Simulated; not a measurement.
# Re in [Xe] 4f14 5d5 6s2: an all-electron calculation

What are the levels of neutral rhenium, how large are its shells, and how does its energy divide?

The numbers are computed with a radial shooting solver on a logarithmic mesh, Libxc functionals (Dirac Kohn-Sham, BLYP, spin-unpolarised, spherical densities, finite nucleus; open shells fill j = l - 1/2 first), except any that are marked as measured or tabulated.

## Step 1: What is computed

| Quantity | Value |
| --- | --- |
| element | rhenium (Z = 75) |
| charge | 0 |
| electrons | 75 |
| configuration | [Xe] 4f14 5d5 6s2 |
| nuclear rms radius | 5.3698 fm |

## Step 2: The calculation

Input:

```text
Z 75
configuration [Xe] 4f14 5d5 6s2
relativity Dirac
functional b88,lyp
spin unpolarised
j_filling energy
nucleus finite rms 5.3698 fm
c 137.035999084
```

The run is started by

```console
$ python run_ks.py task.json out
```

The same process makes all the runs of this session.

What does the calculation give?

The runs gave:

| quantity | value |
| --- | --- |
| total energy | -16715.9947 hartree |
| exchange-correlation share of it | 2.00 % |
| −T/E | 1.1303 |
| highest occupied level | 5d5/2, -4.664 eV |
| most extended occupied level | 6s1/2, <r> = 3.10 bohr |
| radius at density 0.001 e/bohr³ | 4.71 bohr |
| maxima of the radial density | 4 |
| ionisation energy, NIST | 7.834 (exp.) eV |

What this shows: The radial density shows 4 maxima for 6 occupied principal shells; where shells overlap, one shows as a shoulder or not at all. −T/E is 1.130: with relativity the kinetic term as defined here no longer equals −E. The top level binds by 4.664 eV, 60 % of the NIST ionisation energy of 7.834 eV; the potential of a semilocal functional falls off too fast, so its top eigenvalue is too shallow. Spin polarisation and multiplet splitting are left out.

**Sources of the measured values.**

From NIST: ionisation energy of Re 7.83352 eV.

Timing: the run behind this needed 0.16 s on one thread of Arm Neoverse V2. The host was shared with other jobs.
